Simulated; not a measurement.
# MoS2: response to strain

Aim: deform MoS2 (equal xx and yy strain of +2 %) and compute stress, forces and field gradients with LAPW, PAW and all-electron datasets made for the crystal.

Program: an electronic-structure code. Level of theory: DFT LDA, scalar-relativistic. These are calculated values, not measurements.

**1. The starting structure**

It takes space group P6_3/mmc (No. 194, hexagonal). Conventional cell: a = 3.161 Å, b = 3.161 Å, c = 12.295 Å, α = 90.00°, β = 90.00°, γ = 120.00°. Mo (site symmetry -6m2) is surrounded by 6 S at 2.37 Å. Around S (site symmetry 3m) lie 3 Mo at 2.37 Å.

Coordinates:

```
CELL_PARAMETERS angstrom
3.16100 0.00000 0.00000
-1.58050 2.73751 0.00000
0.00000 0.00000 12.29500
ATOMIC_POSITIONS crystal
Mo 0.33333 0.66667 0.25000
Mo 0.66667 0.33333 0.75000
S 0.33333 0.66667 0.62750
S 0.66667 0.33333 0.12750
S 0.33333 0.66667 0.87250
S 0.66667 0.33333 0.37250
```

Atoms are numbered in the order of the input: Mo1, Mo2, S3, S4, S5, S6.

**2. The deformed structure**

Space group P6_3/mmc before, P6_3/mmc after.

**3. Full-potential LAPW**

The input, input.yaml:

```yaml
crystal:
  lattice:
    - [3.2242216336, 0.0, 0.0]
    - [-1.6121108168, 2.7922578422, 0.0]
    - [0.0, 0.0, 12.295]
  atoms:
    - { symbol: Mo, position: [0.3333333333, 0.6666666667, 0.25] }
    - { symbol: Mo, position: [0.6666666667, 0.3333333333, 0.75] }
    - { symbol: S, position: [0.3333333333, 0.6666666667, 0.6275] }
    - { symbol: S, position: [0.6666666667, 0.3333333333, 0.1275] }
    - { symbol: S, position: [0.3333333333, 0.6666666667, 0.8725] }
    - { symbol: S, position: [0.6666666667, 0.3333333333, 0.3725] }
kpoints:
  mp_grid: { grid: [10, 10, 3] }
  band_path:
    path:
      - [0.0, 0.0, 0.0]
      - [0.5, 0.0, 0.0]
      - [0.3333333333, 0.3333333333, 0.0]
      - [0.0, 0.0, 0.0]
      - [0.0, 0.0, 0.5]
      - [0.5, 0.0, 0.5]
      - [0.3333333333, 0.3333333333, 0.5]
      - [0.0, 0.0, 0.5]
      - [0.5, 0.0, 0.5]
    npoints: 5
scf:
  occupations: { method: fermi_dirac, width: 0.03 }
hamiltonian:
  xc: lda
  pseudopotentials: { kind: all_electron, lapw: { basis_error: 0.001 } }
output:
  forces: true
  stress: true
  eigenvalues: true
```

Started as:

```
dft run input.yaml --threads 2 --pin off --max-ram 8192MiB --backend cpu --events-out ev --progress --plain --runs-dir out
```

The program printed:

```text
LAPW: plane waves up to 8.335 Å⁻¹, error target 1.0e-3 eV per atom; small_component_spin mean_spin; S in spheres of 1.065 Å, 14 of its electrons in bands, Dirac shells []; Mo in spheres of 1.330 Å, 30 of its electrons in bands, Dirac shells []
Engine: dft
Pseudopotentials: kind: all_electron
Pseudopotential: Mo, LAPW, valence charge 30, Koelling and Harmon's equation, gaussian nucleus
Pseudopotential: S, LAPW, valence charge 14, Koelling and Harmon's equation, gaussian nucleus
Functional definition: SPW92
  exchange = slater_x
  correlation = pw_c
Crystal: 6 atoms, lattice volume = 110.690 Å³
Basis set: ecut = 264.6800182356736 eV, 1095 PW (Γ), exchange–correlation at level 2
Bands: 70, of which v1, the nominal top of the filled ones, is band 58 counted from 1 (57 counted from 0)
Symmetry: 24 space group operations
Space group: P63/mmc (ITA 194), of the structure as read, at distance tolerance 4.8e-5 Å
k-points: 28 of 300
Non-local potential: Mo, projectors of the file, none
Non-local potential: S, projectors of the file, none
Initial density: superposition of atomic densities (chi_scale 0.1, normalization cell, long waves kept (reshape's long-wave potential 0.14 eV rms))
Initial wavefunctions: plane waves of lowest kinetic energy (no species holds an atomic orbital)
Functional: x = slater, c = lda
iter 1 solved again at ethr=5.47e-3 eV; its pass at ethr=1.00e-1 eV (dr2=6.35e0 eV) is discarded
SCF iter   1: F=—  HF=-263459.182623 eV  |F-HF|=—  |Δ(HF+E_count)|=         —  Δρ=6.40e-2  dr2=6.35e0  ethr=5.47e-3  ⟨swp⟩=2.0  Hψ=13023  notcnv=0
preconditioner: auto → Resta (q_TF=auto, 2.750 Å⁻¹)  ε∞=5.2  [insulator: Δε(μ)=0.822 eV  Ē_g=10.304 eV  σ=0.030 eV  W_gap=1.00  n_scr=52 (ndim 8)  ℏωp=21.2 eV  f_vac=0.118  D(μ)=0.00/eV (n_scr^D=0)  ε∞_Penn≈5.2]
SCF iter   2: F=—  HF=-263457.572825 eV  |F-HF|=—  |Δ(HF+E_count)|=    1.61e0  Δρ=3.82e-2  dr2=5.61e0  ethr=5.47e-3  ⟨swp⟩=3.0  Hψ=5906  notcnv=0
preconditioner: auto → LDOS  [insulator: Δε(μ)=0.114 eV  Ē_g=9.533 eV  σ=0.030 eV  W_gap=0.51  n_scr=52 (ndim 8)  ℏωp=21.2 eV  f_vac=0.125  D(μ)=0.22/eV (n_scr^D=2)  ε∞_Penn≈5.9  β→1.0]
SCF iter   3: F=—  HF=-263456.573860 eV  |F-HF|=—  |Δ(HF+E_count)|=   9.99e-1  Δρ=1.88e-2  dr2=1.61e0  ethr=4.83e-3  ⟨swp⟩=3.0  Hψ=5527  notcnv=0
iter 4 solved again at ethr=1.04e-5 eV; its pass at ethr=1.39e-3 eV (dr2=1.21e-2 eV) is discarded
SCF iter   4: F=—  HF=-263456.269123 eV  |F-HF|=—  |Δ(HF+E_count)|=   3.05e-1  Δρ=3.96e-3  dr2=1.21e-2  ethr=1.04e-5  ⟨swp⟩=2.2  Hψ=9721  notcnv=0
SCF iter   5: F=—  HF=-263456.266261 eV  |F-HF|=—  |Δ(HF+E_count)|=         —  Δρ=8.63e-4  dr2=1.09e-3  ethr=1.04e-5  ⟨swp⟩=2.0  Hψ=5489  notcnv=0
the basis was enlarged: its passes take 3.1 MiB over the memory plan, 2 of 2 planned eigensolver slots
SCF iter   6: F=—  HF=-263456.265836 eV  |F-HF|=—  |Δ(HF+E_count)|=   4.26e-4  Δρ=2.11e-4  dr2=7.18e-5  ethr=9.36e-7  ⟨swp⟩=2.0  Hψ=5488  notcnv=0
SCF iter   7: F=—  HF=-263456.265807 eV  |F-HF|=—  |Δ(HF+E_count)|=   2.88e-5  Δρ=3.33e-5  dr2=1.96e-6  ethr=6.19e-8  ⟨swp⟩=2.0  Hψ=5488  notcnv=0
SCF iter   8: F=-263456.265806 eV  HF=-263456.265806 eV  |F-HF|=1.63e-9  |Δ(HF+E_count)|=   2.91e-7  Δρ=3.44e-6  dr2=5.98e-9  ethr=1.69e-9  ⟨swp⟩=2.0  Hψ=5488  notcnv=0
SCF 1 converged in 8 iterations: F = -263456.265806 eV  dr2 = 5.98e-9
NSCF: frozen V_eff on 41 k-points
SCF converged after 8 iterations
Free energy (F): -263456.265806 eV
Harris-Foulkes:  -263456.265806 eV  (|F-HF|=1.63e-9)
Internal energy: -263456.265805 eV  (E = F + TS)
E sigma→0 (E₀):  -263456.265806 eV
Entropy (-TS):   -0.000001 eV (-0.000 meV/atom)
Fermi energy:    11.917332 eV
--- Per-component energies (eV) ---
  E_band       = -13682.280987
  E_kinetic    = 271525.268240
  E_xc         = -9171.899096
  E_electrostatic = -525809.634949  (all electrons and nuclei)
  E_smearing   = -0.000001  (= −TS)
  E_closure    = 0.000000  (closes the sum)
  E_atoms      = -263407.486209  (free atoms, spherical and without spin; not in F)
  Σ components = -263456.265806   (vs F -263456.265806, Δ=0.00e0)
  Basis errors (estimates in eV, not in F): energy 4.6e-4 per atom: plane waves 4.2e-4 (2.4e-4 summed), levels above the bands 1.6e-102, relativity 4.5e-9, radial functions 4.2e-5, core shells 3.6e-7; eigenvalues (radial functions only) 1.1e-6; not estimated: angular momenta, meshes, grids; target (lapw.basis_error) 1.0e-3; muffin-tin radii S 1.065 Å, Mo 1.330 Å
--- Forces (eV/Å), atoms counted from 1 ---
  atom   1  Mo    -0.00000000    -0.00000000     0.00000000
  atom   2  Mo     0.00000000     0.00000000     0.00000000
  atom   3  S      0.00000000    -0.00000000    -0.31635153
  atom   4  S     -0.00000000     0.00000000    -0.31635153
  atom   5  S      0.00000000    -0.00000000     0.31635153
  atom   6  S      0.00000000     0.00000000     0.31635153
  max |Σ_I F_I| component: 1.07e-17 eV/Å
--- Stress (GPa, compression-positive) ---
       -7.678442       0.000000       0.000000
       -0.000000      -7.678442       0.000000
        0.000000       0.000000       1.579919
  P = ⅓ Tr σ = -4.5923 GPa (-45.923 kbar)
--- Band table (eV; the first three rows and the last of 28) ---
  k-point 0: bands = ["-364.3834", "-364.3834", "-364.3692", "-364.3692", "-364.3692", "-364.3692", "-206.9476", "-206.9476", "-206.9476", "-206.9476", "-206.9323", "-206.9323", "-206.9288", "-206.9288", "-206.9288", "-206.9288", "-193.4483", "-193.4483", "-193.4483", "-193.4483", "-139.1661", "-139.1661", "-139.1661", "-139.1661", "-139.1661", "-139.1661", "-139.1661", "-139.1661", "-139.1112", "-139.1112", "-139.1112", "-139.1112", "-49.9674", "-49.9674", "-24.1529", "-24.1529", "-23.9938", "-23.9938", "-23.9938", "-23.9938", "-3.4356", "-3.2265", "-2.0206", "-1.6459", "4.6318", "5.5749", "7.8120", "7.8120", "7.8228", "7.8228", "8.2799", "8.9700", "8.9700", "9.0090", "9.0090", "10.4599", "10.6103", "11.6683", "13.4209", "13.4209", "13.4364", "13.4364", "13.7562", "13.7562", "13.9088", "13.9088", "16.4837", "16.6146", "19.2380", "19.5549"]
  k-point 1: bands = ["-364.3834", "-364.3834", "-364.3692", "-364.3692", "-364.3692", "-364.3692", "-206.9476", "-206.9476", "-206.9476", "-206.9476", "-206.9323", "-206.9323", "-206.9288", "-206.9288", "-206.9288", "-206.9288", "-193.4483", "-193.4483", "-193.4483", "-193.4483", "-139.1661", "-139.1661", "-139.1661", "-139.1661", "-139.1661", "-139.1661", "-139.1661", "-139.1661", "-139.1112", "-139.1112", "-139.1112", "-139.1112", "-49.9674", "-49.9674", "-24.1529", "-24.1529", "-23.9938", "-23.9938", "-23.9938", "-23.9938", "-3.3910", "-3.2880", "-1.9195", "-1.7338", "4.8262", "5.2834", "7.8146", "7.8146", "7.8200", "7.8200", "8.7229", "8.9797", "8.9797", "8.9993", "8.9993", "9.6279", "11.2031", "11.5613", "13.4224", "13.4224", "13.4296", "13.4296", "13.7970", "13.7970", "13.8727", "13.8727", "16.5227", "16.5876", "19.3391", "19.5673"]
  k-point 2: bands = ["-364.3834", "-364.3834", "-364.3692", "-364.3692", "-364.3692", "-364.3692", "-206.9476", "-206.9476", "-206.9476", "-206.9476", "-206.9323", "-206.9323", "-206.9288", "-206.9288", "-206.9288", "-206.9288", "-193.4483", "-193.4483", "-193.4483", "-193.4483", "-139.1661", "-139.1661", "-139.1661", "-139.1661", "-139.1661", "-139.1661", "-139.1661", "-139.1661", "-139.1112", "-139.1112", "-139.1112", "-139.1112", "-49.9643", "-49.9643", "-24.1464", "-24.1463", "-24.0273", "-24.0273", "-24.0014", "-24.0014", "-3.2924", "-3.0854", "-1.9623", "-1.6049", "4.7883", "5.7230", "7.5169", "7.5380", "7.8500", "7.9601", "7.9772", "8.5598", "8.7498", "8.7943", "9.2971", "10.5634", "10.5873", "11.3294", "13.2523", "13.3372", "13.4642", "13.5732", "13.6620", "13.6887", "13.7197", "13.7505", "17.1533", "17.2630", "19.6416", "19.8126"]
  k-point 27: bands = ["-364.3834", "-364.3834", "-364.3692", "-364.3692", "-364.3692", "-364.3692", "-206.9476", "-206.9476", "-206.9476", "-206.9476", "-206.9323", "-206.9323", "-206.9288", "-206.9288", "-206.9288", "-206.9288", "-193.4483", "-193.4483", "-193.4483", "-193.4483", "-139.1661", "-139.1661", "-139.1661", "-139.1661", "-139.1661", "-139.1661", "-139.1661", "-139.1661", "-139.1112", "-139.1112", "-139.1112", "-139.1112", "-49.9311", "-49.9311", "-24.2673", "-24.2673", "-24.1884", "-24.1884", "-24.0765", "-24.0765", "-1.3647", "-1.3457", "-1.1197", "-1.0995", "5.3336", "5.4000", "5.8562", "5.9363", "6.8435", "6.9105", "7.0925", "7.2072", "7.8704", "8.0283", "8.8664", "9.0186", "10.4679", "10.5279", "12.2673", "12.2802", "13.7109", "13.9762", "14.1846", "14.2745", "15.3459", "15.5169", "17.5591", "18.1223", "18.7123", "18.9345"]
```

It took 26 s on 2 threads of Intel Xeon Platinum 8488C (Sapphire Rapids), shared host; peak memory 0.66 GiB.

Read from it: pressure -4.59 GPa; gap 0.44 eV, indirect from Γ to K; largest force 0.316 eV/Å.

**4. Frozen-core PAW**

input.yaml: that of step 3 with these lines changed.

```diff
@@ -14,14 +14,2 @@
   mp_grid: { grid: [10, 10, 3] }
-  band_path:
-    path:
-      - [0.0, 0.0, 0.0]
-      - [0.5, 0.0, 0.0]
-      - [0.3333333333, 0.3333333333, 0.0]
-      - [0.0, 0.0, 0.0]
-      - [0.0, 0.0, 0.5]
-      - [0.5, 0.0, 0.5]
-      - [0.3333333333, 0.3333333333, 0.5]
-      - [0.0, 0.0, 0.5]
-      - [0.5, 0.0, 0.5]
-    npoints: 5
 scf:
@@ -30,3 +18,3 @@
   xc: lda
-  pseudopotentials: { kind: all_electron, lapw: { basis_error: 0.001 } }
+  pseudopotentials: { kind: paw }
 output:
@@ -35 +23,6 @@
   eigenvalues: true
+  efg: { contact_densities: true }
+  write_density: true
+  write_potential: true
+  elf: true
+  volumetric_format: npy
```

Started as:

```
dft run input.yaml --threads 2 --pin off --max-ram 8192MiB --backend cpu --events-out ev --progress --plain --runs-dir out
```

The program printed:

```text
Mo: output.efg is read without spin–orbit coupling, which moves field gradients at and beside such atoms by some per cent and up to a factor of two; PAW files take it under magnetization.noncollinear and magnetization.spin_orbit
[... 1 set-up line as earlier in the session ...]
Pseudopotentials: kind: paw
Pseudopotential: Mo, paw, valence charge 14, recommended cutoff 420 eV (normal)
Pseudopotential: S, paw, valence charge 6, recommended cutoff 420 eV (normal)
[... 3 set-up lines as earlier in the session ...]
Crystal: 6 atoms, lattice volume = 110.690 Å³
Basis set: ecut = 420 eV, 2201 PW (Γ)
Bands: 32, of which v1, the nominal top of the filled ones, is band 26 counted from 1 (25 counted from 0)
[... 2 set-up lines as earlier in the session ...]
k-points: 28 of 300
Non-local potential: Mo, projectors of the file, l = 0: 3, l = 1: 2, l = 2: 2, l = 3: 1
Non-local potential: S, projectors of the file, l = 0: 2, l = 1: 2, l = 2: 2
PAW form: soft (Blöchl's): semilocal exchange-correlation on the pseudo side does not see the compensation charge
PAW frozen core: Mo, regenerated for the run's functional, and the local potential with it (the file was generated under x = pbe(κ = 0.804, μ = 0.2195149727645171), c = pbe(β = 0.06672455060314922))
PAW frozen core: S, regenerated for the run's functional, and the local potential with it (the file was generated under x = pbe(κ = 0.804, μ = 0.2195149727645171), c = pbe(β = 0.06672455060314922))
PAW one-centre angular grid: Mo, 590 points (default); XC on 64 Gauss nodes
PAW one-centre angular grid: S, 110 points (default); XC on 64 Gauss nodes
Initial density: superposition of atomic densities (neutral atoms: chi_scale 0, normalization atom), corrected by the library's trained network
Initial wavefunctions: pseudopotential atomic-orbital guess
[... 1 set-up line as earlier in the session ...]
SCF iter   1: F=—  HF=-13169.566241 eV  |F-HF|=—  |Δ(HF+E_count)|=         —  Δρ=7.58e-3  dr2=3.56e-2  ethr=1.77e-3  ⟨swp⟩=6.8  Hψ=3897  notcnv=0
preconditioner: auto → Resta (q_TF=auto, 2.406 Å⁻¹)  ε∞=8.6  [insulator: Δε(μ)=0.567 eV  Ē_g=7.674 eV  σ=0.030 eV  W_gap=1.00  n_scr=26 (ndim 8)  ℏωp=21.2 eV  f_vac=0.027  D(μ)=0.00/eV (n_scr^D=0)  ε∞_Penn≈8.6]
SCF iter   2: F=—  HF=-13169.566018 eV  |F-HF|=—  |Δ(HF+E_count)|=   2.24e-4  Δρ=4.12e-3  dr2=7.55e-3  ethr=6.85e-5  ⟨swp⟩=2.8  Hψ=1697  notcnv=0  defer=36
SCF iter   3: F=—  HF=-13169.566223 eV  |F-HF|=—  |Δ(HF+E_count)|=   2.05e-4  Δρ=1.98e-3  dr2=2.25e-3  ethr=1.45e-5  ⟨swp⟩=1.8  Hψ=966  notcnv=0  defer=36
SCF iter   4: F=—  HF=-13169.566207 eV  |F-HF|=—  |Δ(HF+E_count)|=   1.63e-5  Δρ=2.17e-4  dr2=1.65e-4  ethr=4.32e-6  ⟨swp⟩=2.6  Hψ=1236  notcnv=0  defer=36
SCF iter   5: F=—  HF=-13169.566197 eV  |F-HF|=—  |Δ(HF+E_count)|=   9.60e-6  Δρ=5.38e-5  dr2=3.79e-6  ethr=3.18e-7  ⟨swp⟩=2.0  Hψ=1219  notcnv=0  defer=36
SCF iter   6: F=—  HF=-13169.566196 eV  |F-HF|=—  |Δ(HF+E_count)|=   1.21e-6  Δρ=1.47e-5  dr2=3.44e-7  ethr=7.28e-9  ⟨swp⟩=2.1  Hψ=1305  notcnv=0  defer=36
SCF iter   7: F=-13169.566196 eV  HF=-13169.566196 eV  |F-HF|=2.54e-9  |Δ(HF+E_count)|=   1.08e-7  Δρ=3.10e-6  dr2=1.09e-8  ethr=1.92e-10  ⟨swp⟩=11.7  Hψ=6033  notcnv=0
SCF 1 converged in 7 iterations: F = -13169.566196 eV  dr2 = 1.09e-8
SCF converged after 7 iterations
Free energy (F): -13169.566196 eV
Harris-Foulkes:  -13169.566196 eV  (|F-HF|=2.54e-9)
Internal energy: -13169.566195 eV  (E = F + TS)
E sigma→0 (E₀):  -13169.566196 eV
Entropy (-TS):   -0.000001 eV (-0.000 meV/atom)
Fermi energy:    10.635930 eV
--- Per-component energies (eV) ---
  E_band       = -350.779437
  E_kinetic    = 1313.544132
  E_local      = -4089.527962  (includes V_loc(G=0)·N_el)
  E_nonlocal   = 412.484504
  E_hartree    = 1569.401360
  E_xc         = -751.255907
  E_vxc        = -810.055675  (∫ρ·V_xc dr)
  E_paw        = -8453.465470  (= ΣΔE_a)
  E_vpaw       = -316.030057  (= ΣTr[D̂ρ^β])
  E_aug_tail   = 0.000060  (compensation charges beyond the density's cutoff)
  E_ewald      = -3172.305335
  E_core_change = 1.558423  (= ΣΔE_core)
  E_smearing   = -0.000001  (= −TS)
  E_closure    = 0.000000  (closes the sum)
  Σ components = -13169.566196   (vs F -13169.566196, Δ=0.00e0)
--- Forces (eV/Å), atoms counted from 1 ---
  atom   1  Mo    -0.00000000    -0.00000000     0.00000000
  atom   2  Mo    -0.00000000     0.00000000     0.00000000
  atom   3  S      0.00000000     0.00000000    -0.31179358
  atom   4  S      0.00000000    -0.00000000    -0.31179358
  atom   5  S      0.00000000     0.00000000     0.31179358
  atom   6  S      0.00000000    -0.00000000     0.31179358
  max |Σ_I F_I| component: 5.55e-17 eV/Å
--- Stress (GPa, compression-positive) ---
       -7.727635      -0.000000       0.000000
        0.000000      -7.727635       0.000000
        0.000000       0.000000       1.533427
  P = ⅓ Tr σ = -4.6406 GPa (-46.406 kbar)
--- PAW observables at the nuclei: V_zz in 10²¹ V/m², potentials from the cell's mean, atoms counted from 1 ---
  atom   1  Mo V_zz =    -9.420164   η = 0.0000   by run symmetry: allowed
            electrostatic potential = -6350.733212 V   contact ρ = 592712.454512 e/Å³
  atom   2  Mo V_zz =    -9.420164   η = 0.0000   by run symmetry: allowed
            electrostatic potential = -6350.733212 V   contact ρ = 592712.454512 e/Å³
  atom   3  S  V_zz =    -6.305062   η = 0.0000   by run symmetry: allowed
            electrostatic potential = -1636.288900 V   contact ρ = 19607.596096 e/Å³
  atom   4  S  V_zz =    -6.305062   η = 0.0000   by run symmetry: allowed
            electrostatic potential = -1636.288900 V   contact ρ = 19607.596096 e/Å³
  atom   5  S  V_zz =    -6.305062   η = 0.0000   by run symmetry: allowed
            electrostatic potential = -1636.288900 V   contact ρ = 19607.596096 e/Å³
  atom   6  S  V_zz =    -6.305062   η = 0.0000   by run symmetry: allowed
            electrostatic potential = -1636.288900 V   contact ρ = 19607.596096 e/Å³
--- Band table (eV; the first three rows and the last of 28) ---
  k-point 0: bands = ["-51.2608", "-51.2608", "-25.4486", "-25.4485", "-25.2901", "-25.2901", "-25.2901", "-25.2901", "-4.7203", "-4.5118", "-3.3035", "-2.9297", "3.3530", "4.2967", "6.5292", "6.5292", "6.5400", "6.5400", "6.9977", "7.6880", "7.6880", "7.7270", "7.7270", "9.1798", "9.3292", "10.3891", "12.1392", "12.1392", "12.1546", "12.1546", "12.4736", "12.4736"]
  k-point 1: bands = ["-51.2608", "-51.2608", "-25.4486", "-25.4485", "-25.2901", "-25.2901", "-25.2901", "-25.2901", "-4.6758", "-4.5731", "-3.2027", "-3.0174", "3.5474", "4.0049", "6.5318", "6.5318", "6.5372", "6.5372", "7.4411", "7.6978", "7.6978", "7.7173", "7.7173", "8.3468", "9.9231", "10.2820", "12.1406", "12.1406", "12.1478", "12.1478", "12.5143", "12.5143"]
  k-point 2: bands = ["-51.2577", "-51.2577", "-25.4420", "-25.4420", "-25.3236", "-25.3236", "-25.2977", "-25.2977", "-4.5771", "-4.3707", "-3.2453", "-2.8886", "3.5094", "4.4446", "6.2345", "6.2555", "6.5684", "6.6773", "6.6944", "7.2783", "7.4679", "7.5123", "8.0150", "9.2839", "9.3062", "10.0502", "11.9700", "12.0541", "12.1814", "12.2907", "12.3799", "12.4059"]
  k-point 27: bands = ["-51.2245", "-51.2245", "-25.5631", "-25.5631", "-25.4843", "-25.4843", "-25.3723", "-25.3723", "-2.6499", "-2.6309", "-2.4022", "-2.3821", "4.0521", "4.1184", "4.5745", "4.6544", "5.5636", "5.6294", "5.8137", "5.9270", "6.5893", "6.7460", "7.5890", "7.7401", "9.1856", "9.2456", "10.9837", "10.9966", "12.4282", "12.6915", "12.8994", "12.9909"]
```

It took 4.2 s on 2 threads of Intel Xeon Platinum 8488C (Sapphire Rapids), shared host; peak memory 0.5 GiB.

This run gives: pressure -4.64 GPa; gap on the k mesh 0.59 eV; largest force 0.312 eV/Å; Vzz Mo1 -9.42 (η = 0.00), S3 -6.31 (η = 0.00) (10²¹ V/m²).

Density in a lattice plane of the grid's cell (edges 3.22 and 12.29 Å, at 0.333 of the third edge), which holds Mo and S.

Ten even steps from ' ' (0.03 e/Å³) to '@' (6.52 e/Å³):
```
            
            
            
      ::++::
      **@@**
      ::++::
            
            
            
            
            
      ......
      ..  ..
        ..  
  ..        
        ..  
      ..  ..
      ......
            
            
```
Columns run along the first of these edges and rows up along the second, over one cell in 6 and 20 even steps from the bottom left corner. Atoms in the plane (fractional): Mo at (0.67, 0.75), S at (0.67, 0.13), S at (0.67, 0.37).

ELF in the same plane.

Ten even steps from ' ' (0.02) to '@' (0.94):
```
--**--      
##%%**::..::
####**--::::
::++::==##==
..::::##--##
::++::==##==
####**--::::
##%%**::..::
--**--      
      ..::..
--  ==@@@@@@
##..**%%++%%
##..**##..##
::..::******
..==::......
::..::******
##..**##..##
##..**%%++%%
--  ==@@@@@@
      ..::..
```
Columns run along the first of these edges and rows up along the second, over one cell in 6 and 20 even steps from the bottom left corner. Atoms in the plane (fractional): Mo at (0.67, 0.75), S at (0.67, 0.13), S at (0.67, 0.37).

Both are smooth fields of the valence electrons: close to the nuclei they are not physical.

Maxima of ELF outside the ion cores: 0.94 beside S, off the lines to its neighbours, 1.0 Å from S; 0.87 on the S–Mo line, 0.8 Å from S.

[end of part 1 of 2]
